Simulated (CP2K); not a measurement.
# A workflow on C2Cl3F3 (1,1,2-trichlorotrifluoroethane)

Wanted: a geometry optimisation (PM6), then a short trajectory (PM6) of C2Cl3F3 (1,1,2-trichlorotrifluoroethane). 

Program for the calculation: CP2K 2026.2.

**The experiment to reproduce.**

CRC Handbook of Chemistry and Physics quotes, for the gas at 298.15 K: heat of formation -171.3 kcal/mol.

The session ends by setting its results against them.

## Step 1: The molecule

C2Cl3F3 has 8 atoms, charge 0, and is taken as a singlet. SMILES: `FC(F)(Cl)C(F)(Cl)Cl`. The coordinates come from a GFN2-xTB relaxation. The run starts from this shape.

Bond lengths: F1–C2 1.336 Å, C2–F3 1.337 Å, C2–Cl4 1.775 Å, C2–C5 1.545 Å, C5–F6 1.344 Å, C5–Cl7 1.773 Å, C5–Cl8 1.769 Å. Some angles: F1–C2–F3 106.8°, F1–C2–Cl4 109.6°, F1–C2–C5 110.2°, F3–C2–Cl4 109.4°, F3–C2–C5 110.4°, Cl4–C2–C5 110.5°, C2–C5–F6 109.2°, C2–C5–Cl7 109.6°, C2–C5–Cl8 109.3°, F6–C5–Cl7 108.8°.

## Step 2: A structure relaxation at PM6 (run 1)

job.inp reads:

```
&GLOBAL
  PROJECT job
  RUN_TYPE GEO_OPT
  PRINT_LEVEL LOW
&END GLOBAL

&FORCE_EVAL
  METHOD Quickstep
  &DFT
    &QS
      METHOD PM6
      EPS_DEFAULT 1.0E-10
      &SE
        &COULOMB
          CUTOFF [angstrom] 50
          RC_RANGE [angstrom] 0
        &END COULOMB
        &EXCHANGE
          CUTOFF [angstrom] 50
          RC_RANGE [angstrom] 0
        &END EXCHANGE
      &END SE
    &END QS
    &POISSON
      PERIODIC NONE
      POISSON_SOLVER ANALYTIC
    &END POISSON
    &SCF
      SCF_GUESS ATOMIC
      EPS_SCF 1.0E-06
      MAX_SCF 80
      ADDED_MOS 4
      &DIAGONALIZATION
        ALGORITHM STANDARD
      &END DIAGONALIZATION
      &MIXING
        METHOD DIRECT_P_MIXING
        ALPHA 0.4
      &END MIXING
    &END SCF
    &PRINT
      &MOMENTS
        PERIODIC F
        REFERENCE COM
        MAX_MOMENT 1
      &END MOMENTS
      &MULLIKEN OFF
      &END MULLIKEN
      &HIRSHFELD OFF
      &END HIRSHFELD
    &END PRINT
  &END DFT
  &SUBSYS
    &CELL
      ABC 18.8 19.1 19.7
      PERIODIC NONE
    &END CELL
    &COORD
      UNIT bohr
      F     -2.1334441    -1.8246062     1.7528911
      C     -0.6506138     0.1729099     1.3179517
      F      0.9810702     0.3028286     3.2433181
      Cl    -2.5115027     2.9620512     1.2479751
      C      0.7776034    -0.1648975    -1.2069303
      F      2.2469977     1.8669171    -1.6131836
      Cl     2.7229253    -2.8883141    -1.0400675
      Cl    -1.4330171    -0.4268891    -3.7019546
    &END COORD
    &TOPOLOGY
      &CENTER_COORDINATES
      &END CENTER_COORDINATES
    &END TOPOLOGY
  &END SUBSYS
&END FORCE_EVAL

&MOTION
  &GEO_OPT
    OPTIMIZER BFGS
    MAX_ITER 100
    MAX_FORCE 4.5E-04
    RMS_FORCE 3.0E-04
  &END GEO_OPT
  &PRINT
    &TRAJECTORY
      &EACH
        GEO_OPT 1
      &END EACH
    &END TRAJECTORY
    &FORCES ON
      &EACH
        GEO_OPT 1
      &END EACH
    &END FORCES
    &RESTART OFF
    &END RESTART
    &RESTART_HISTORY OFF
    &END RESTART_HISTORY
  &END PRINT
&END MOTION
```

The run is started by

```bash
$ OMP_NUM_THREADS=1 cp2k.psmp -i job.inp > job.out 2>&1
```

Output:

```text
CP2K| version string:                                       CP2K version 2026.2
 CP2K| Input file name                                                   job.inp

 GLOBAL| Basis set file name                                           BASIS_SET
 GLOBAL| Potential file name                                           POTENTIAL
 GLOBAL| Coordinate file name                                      __STD_INPUT__
 GLOBAL| Method name                                                        CP2K
 GLOBAL| Project name                                                        job
 GLOBAL| Run type                                                        GEO_OPT
 GLOBAL| FFT library                                                       FFTW3
 GLOBAL| Diagonalization library                                       ScaLAPACK
 GLOBAL| Global print level                                                  LOW
 GLOBAL| Total number of message passing processes                             1
 GLOBAL| Number of threads for this process                                    1
 GLOBAL| CPU model name                          Intel(R) Xeon(R) Platinum 8488C

 GENERATE|  Preliminary Number of Bonds generated:                             0
 GENERATE|  Achieved consistency in connectivity generation.

                                   2008 - 2015

[... 186 lines left out ...]
 OPT| RMS gradient is converged                                               NO
[... 135 lines left out ...]
 OPT| Total energy [hartree]                                      -89.0222395632
[... 119 lines left out ...]
  Step     Update method      Time    Convergence         Total energy    Change
[... 124 lines left out ...]
 OPT| Convergence limit for maximum step size                       0.0030000000
[... 124 lines left out ...]
  *** SCF run converged in    11 steps ***
[... 110 lines left out ...]
 OPT| Maximum step size is converged                                          NO
[... 130 lines left out ...]
  Total energy [eV]:                                        -2422.45062366744105
[... 106 lines left out ...]
 OPT| Convergence limit for RMS step size                           0.0015000000
[... 128 lines left out ...]
  Heat of formation [kcal/mol]:                              -179.80252270376445
[... 90 lines left out ...]
 SE_DIPOLE| Derivative [a.u.]       0.00000000       0.00000000       0.00000000
[... 29 lines left out ...]
 -------------------------------------------------------------------------------
```

Run time: 1.5 s. Hardware: 1 thread of Intel Xeon Platinum 8488C (Sapphire Rapids), shared host; peak memory 0.19 GiB.

Steps, from the record of the run:

| step | energy from the first frame kept (eV) | largest force (eV/Å) |
| --- | --- | --- |
| 1 | 0.0000 | 0.3356 |
| 2 | -0.0092 | 0.1838 |
| 3 | -0.0129 | 0.0828 |
| 4 | -0.0169 | 0.1639 |
| 5 | -0.0232 | 0.3453 |
| 6 | -0.0303 | 0.4111 |
| 7 | -0.0364 | 0.2732 |
| 8 | -0.0420 | 0.1162 |
| 9 | -0.0439 | 0.1599 |
| 10 | -0.0448 | 0.1269 |
| 11 | -0.0452 | 0.0543 |
| 12 | -0.0453 | 0.0229 |
| 13 | -0.0453 | 0.0188 |
| 14 | -0.0453 | 0.0084 |
| 15 | -0.0453 | 0.0084 |

After the run. Bond lengths: F1–C2 1.346 Å, C2–F3 1.348 Å, C2–Cl4 1.771 Å, C2–C5 1.554 Å, C5–F6 1.356 Å, C5–Cl7 1.761 Å, C5–Cl8 1.762 Å. Some angles: F1–C2–F3 102.8°, F1–C2–Cl4 111.5°, F1–C2–C5 109.2°, F3–C2–Cl4 110.4°, F3–C2–C5 111.2°, Cl4–C2–C5 111.4°, C2–C5–F6 108.7°, C2–C5–Cl7 109.4°, C2–C5–Cl8 110.4°, F6–C5–Cl7 110.1°.

## Step 3: Molecular dynamics at PM6 (LANGEVIN dynamics) (run 2)

mol.inp reads:

```
&GLOBAL
  PROJECT_NAME mol
  RUN_TYPE MD
  PRINT_LEVEL LOW
  SEED 9265
&END

&FORCE_EVAL
  METHOD QUICKSTEP
  &DFT
    &QS
      METHOD PM6
      EPS_DEFAULT 1.0E-10
      &SE
        &COULOMB
          CUTOFF [angstrom] 50
          RC_RANGE [angstrom] 0
        &END
        &EXCHANGE
          CUTOFF [angstrom] 50
          RC_RANGE [angstrom] 0
        &END
      &END
    &END
    ! cluster boundary conditions
    &POISSON
      PERIODIC NONE
      POISSON_SOLVER ANALYTIC
    &END
    ! self-consistent field
    &SCF
      SCF_GUESS ATOMIC
      EPS_SCF 1.0E-06
      MAX_SCF 80
      ADDED_MOS 4
      &DIAGONALIZATION
        ALGORITHM STANDARD
      &END
      &MIXING
        METHOD DIRECT_P_MIXING
        ALPHA 0.4
      &END
    &END
    ! extra output
    &PRINT
      &MOMENTS
        PERIODIC F
        REFERENCE COM
        MAX_MOMENT 1
      &END
      &MULLIKEN OFF
      &END
      &HIRSHFELD OFF
      &END
    &END
  &END
  ! structure
  &SUBSYS
    ! box in angstrom
    &CELL
      ABC 18.8 19.1 19.7
      PERIODIC NONE
    &END
    &COORD
      UNIT bohr
      F     15.2723697    16.3539922    20.4012621
      C     16.9793612    18.2215764    20.1444729
      F     18.5220486    17.8514471    22.1367507
      Cl    15.5366762    21.2358861    20.3269373
      C     18.4170932    17.8729806    17.6082318
      F     19.6241822    20.0604236    17.0388573
      Cl    20.6178512    15.3974601    17.9190237
      Cl    16.2921245    17.0863745    15.1694495
    &END
    &TOPOLOGY
      &CENTER_COORDINATES
      &END
    &END
  &END
&END

! ionic moves
&MOTION
  &MD
    ENSEMBLE LANGEVIN
    STEPS 30
    TIMESTEP 1
    TEMPERATURE 800
    &LANGEVIN
      GAMMA 0.01
    &END
  &END
  &PRINT
    &TRAJECTORY
      &EACH
        MD 1
      &END
    &END
    &FORCES ON
      &EACH
        MD 1
      &END
    &END
    &RESTART OFF
    &END
    &RESTART_HISTORY OFF
    &END
  &END
&END
```

The run is started by

```bash
$ OMP_NUM_THREADS=1 cp2k.psmp mol.inp > mol.out
```

Output:

```text
CP2K| version string:                                       CP2K version 2026.2
 CP2K| Input file name                                                   mol.inp

 GLOBAL| Basis set file name                                           BASIS_SET
 GLOBAL| Potential file name                                           POTENTIAL
 GLOBAL| Coordinate file name                                      __STD_INPUT__
 GLOBAL| Method name                                                        CP2K
 GLOBAL| Project name                                                        mol
 GLOBAL| Run type                                                             MD
 GLOBAL| FFT library                                                       FFTW3
 GLOBAL| Diagonalization library                                       ScaLAPACK
 GLOBAL| Global print level                                                  LOW
 GLOBAL| Total number of message passing processes                             1
 GLOBAL| Number of threads for this process                                    1
 GLOBAL| CPU model name                          Intel(R) Xeon(R) Platinum 8488C

 GENERATE|  Preliminary Number of Bonds generated:                             0
 GENERATE|  Achieved consistency in connectivity generation.

                                   2008 - 2015

[... 134 lines left out ...]
 SE_DIPOLE| Derivative [a.u.]      -0.00019285      -0.00005050      -0.00033384
[... 182 lines left out ...]
 SE_DIPOLE| Derivative [a.u.]      -0.00021014      -0.00005254      -0.00027706
[... 185 lines left out ...]
 SE_DIPOLE| Derivative [a.u.]      -0.00008504       0.00001777      -0.00016441
[... 182 lines left out ...]
 SE_DIPOLE| Derivative [a.u.]       0.00007421       0.00005685      -0.00003112
[... 185 lines left out ...]
 SE_DIPOLE| Derivative [a.u.]       0.00016368       0.00007487       0.00007578
[... 185 lines left out ...]
 SE_DIPOLE| Derivative [a.u.]       0.00019690       0.00005114       0.00011912
[... 185 lines left out ...]
 SE_DIPOLE| Derivative [a.u.]       0.00007922       0.00000006       0.00019201
[... 185 lines left out ...]
 SE_DIPOLE| Derivative [a.u.]      -0.00007138      -0.00013193       0.00014955
[... 183 lines left out ...]
 SE_DIPOLE| Derivative [a.u.]      -0.00012736      -0.00010011       0.00005995
[... 184 lines left out ...]
 SE_DIPOLE| Derivative [a.u.]      -0.00012452       0.00003460      -0.00001068
[... 188 lines left out ...]
 SE_DIPOLE| Derivative [a.u.]      -0.00004717       0.00010863      -0.00003294
[... 43 lines left out ...]
 -------------------------------------------------------------------------------
```

It took 2.2 s on 1 thread of Intel Xeon Platinum 8488C (Sapphire Rapids), shared host; peak memory 0.19 GiB.

Steps, from the record of the run:

| step | potential energy change (eV) | largest force (eV/Å) | temperature (K) |
| --- | --- | --- | --- |
| 0 | 0.0000 | 0.0084 | 800 |
| 2 | 0.0746 | 2.3804 | 704 |
| 4 | 0.2497 | 4.2403 | 645 |
| 6 | 0.4093 | 4.9563 | 465 |
| 8 | 0.4629 | 4.4515 | 386 |
| 10 | 0.4018 | 4.1229 | 478 |
| 12 | 0.3142 | 3.7431 | 642 |
| 14 | 0.2841 | 3.0766 | 711 |
| 16 | 0.3229 | 3.9228 | 715 |
| 18 | 0.3937 | 5.1222 | 601 |
| 20 | 0.4266 | 4.8329 | 765 |
| 22 | 0.4438 | 4.0007 | 794 |
| 24 | 0.4750 | 4.5622 | 634 |
| 26 | 0.4808 | 3.9310 | 728 |
| 28 | 0.4929 | 3.7643 | 790 |
| 30 | 0.5688 | 4.7071 | 666 |

## Step 4: What came out

| quantity | value |
| --- | --- |
| run 1, PM6: total energy at the end | -89.02343 Eh |
| run 1, PM6: dipole moment | 0.33 D |
| run 1, PM6: heat of formation | -179.8 kcal/mol |
| run 2, PM6: potential energy of the last frame | -89.00253 Eh |

**Reading.** The optimisation (run 1, PM6) took 14 steps. At PM6: The measured heat of formation at 298 K is -171.3 kcal/mol (CRC Handbook of Chemistry and Physics); the method is off by -8.5 kcal/mol.
